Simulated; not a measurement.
# Cs2S5: a trial structure relaxed, part 4 of 4

Aim: relax Cs2S5 from this start, structure listed in a database for this formula (P2_12_12_1, No. 19), and see where it ends.

DFT PBE, scalar-relativistic, plane waves, PAW.

**5. A further run, with the input changed**

input.yaml reads:

```yaml
crystal:
  lattice:
    - [7.0204196295, 0.0, 0.0]
    - [0.0, 7.1257582773, 0.0]
    - [0.0, 0.0, 20.3527662377]
  atoms:
    - { symbol: Cs, position: [0.1223124523, 0.5679272795, 0.00732006] }
    - { symbol: Cs, position: [0.6223124523, 0.9320727205, 0.99267994] }
    - { symbol: Cs, position: [0.8776875477, 0.0679272795, 0.49267994] }
    - { symbol: Cs, position: [0.3776875477, 0.4320727205, 0.50732006] }
    - { symbol: Cs, position: [0.5977881441, 0.7003733834, 0.3182725046] }
    - { symbol: Cs, position: [0.0977881441, 0.7996266166, 0.6817274954] }
    - { symbol: Cs, position: [0.4022118559, 0.2003733834, 0.1817274954] }
    - { symbol: Cs, position: [0.9022118559, 0.2996266166, 0.8182725046] }
    - { symbol: S, position: [0.0802272191, 0.0744625399, 0.0490196349] }
    - { symbol: S, position: [0.5802272191, 0.4255374601, 0.9509803651] }
    - { symbol: S, position: [0.9197727809, 0.5744625399, 0.4509803651] }
    - { symbol: S, position: [0.4197727809, 0.9255374601, 0.5490196349] }
    - { symbol: S, position: [0.464991103, 0.6985222037, 0.1460843997] }
    - { symbol: S, position: [0.964991103, 0.8014777963, 0.8539156003] }
    - { symbol: S, position: [0.535008897, 0.1985222037, 0.3539156003] }
    - { symbol: S, position: [0.035008897, 0.3014777963, 0.6460843997] }
    - { symbol: S, position: [0.9244380582, 0.0736244406, 0.1346442325] }
    - { symbol: S, position: [0.4244380582, 0.4263755594, 0.8653557675] }
    - { symbol: S, position: [0.0755619418, 0.5736244406, 0.3653557675] }
    - { symbol: S, position: [0.5755619418, 0.9263755594, 0.6346442325] }
    - { symbol: S, position: [0.9298312842, 0.8114111711, 0.1814470479] }
    - { symbol: S, position: [0.4298312842, 0.6885888289, 0.8185529521] }
    - { symbol: S, position: [0.0701687158, 0.3114111711, 0.3185529521] }
    - { symbol: S, position: [0.5701687158, 0.1885888289, 0.6814470479] }
    - { symbol: S, position: [0.7457865072, 0.6225306592, 0.1337209009] }
    - { symbol: S, position: [0.2457865072, 0.8774693408, 0.8662790991] }
    - { symbol: S, position: [0.2542134928, 0.1225306592, 0.3662790991] }
    - { symbol: S, position: [0.7542134928, 0.3774693408, 0.6337209009] }
basis:
  ecutwfc: 420
kpoints:
  mp_grid: { grid: [4, 4, 2] }
hamiltonian:
  xc: pbe
scf:
  occupations: { method: gaussian, width: 0.02 }
  max_iter: 50
output:
  forces: true
  EIGENVALUES: true
  stress: true
```

Command:

```sh
> dft run input.yaml --threads 4 --pin off --max-ram 10240MiB --backend cpu --events-out ev --progress --plain --runs-dir out
```

What it wrote:

```text
Error: YAML parse error: error: line 46 column 3: unknown field `EIGENVALUES`, expected one of write_density, write_potential, write_potential_components, volumetric_format, write_bands, fatbands, populations, hubbard, elf, band_densities, bader, dos, optics, efg, charged_corrections, wannier, polarization, topological_invariants, transmission, current_voltage, crpa, pair_interaction, rpa_energy, embedding, core_levels, xc_energy_on_converged_density, boltztrap, local_orbitals, orbitals, eigenstates, states_by_energy, atomic_orbital_hamiltonian, active_space, given_orbital_levels, support_matrices, forces, stress, cutoff_correction, eigenvalues, band_residual_tolerance, publish_guard_bands
  --> <input>:46:3
   |
44 | output:
45 |   forces: true
46 |   EIGENVALUES: true
   |   ^ unknown field `EIGENVALUES`, expected one of write_density, write_potential, write_potential_components, volumetric_format, write_bands, fatbands, populations, hubbard, elf, band_densities, bader, dos, optics, efg, charged_corrections, wannier, polarization, topological_invariants, transmission, current_voltage, crpa, pair_interaction, rpa_energy, embedding, core_levels, xc_energy_on_converged_density, boltztrap, local_orbitals, orbitals, eigenstates, states_by_energy, atomic_orbital_hamiltonian, active_space, given_orbital_levels, support_matrices, forces, stress, cutoff_correction, eigenvalues, band_residual_tolerance, publish_guard_bands
47 |   stress: true
   |
```

Wall time 0.02 s (4 threads of Intel Xeon Platinum 8559C (Emerald Rapids), shared host); peak memory 0.03 GiB.

**6. What went wrong**

The run ended at the input check. The line that matters: «line 46 column 3: unknown field `EIGENVALUES`, expected one of write_density, write_potential, write_potential_components, volumetric_format, ...»

In the input, output.EIGENVALUES is true. One keyword is written wrongly, so the input can't be read.

What to do: write the keyword in its listed form.

**7. Results**

What follows sums up all 4 parts. Changes of volume or cell count from the first structure of part 1.

Formation energies count from the elements, computed with the same settings in runs not shown here.

```
                          quantity                                                                       value
                              cell  a = 7.020 Å, b = 7.126 Å, c = 20.353 Å, α = 90.00°, β = 90.00°, γ = 90.00°
                       space group                                                         P2_12_12_1 (No. 19)
                            volume                                                               36.36 Å³/atom
                   gap on the mesh                                                                     1.95 eV
formation energy from the elements                                                              -0.643 eV/atom
```

In words: The space group stayed P2_12_12_1, and from the first guess the volume went from 33.19 to 36.36 Å³/atom. With -0.64 eV/atom it lies under the elements, which doesn't yet make it stable against other compounds of them.

These are semilocal Kohn-Sham gaps, which aren't the measured quantity. Such gaps usually fall short of the measured ones.
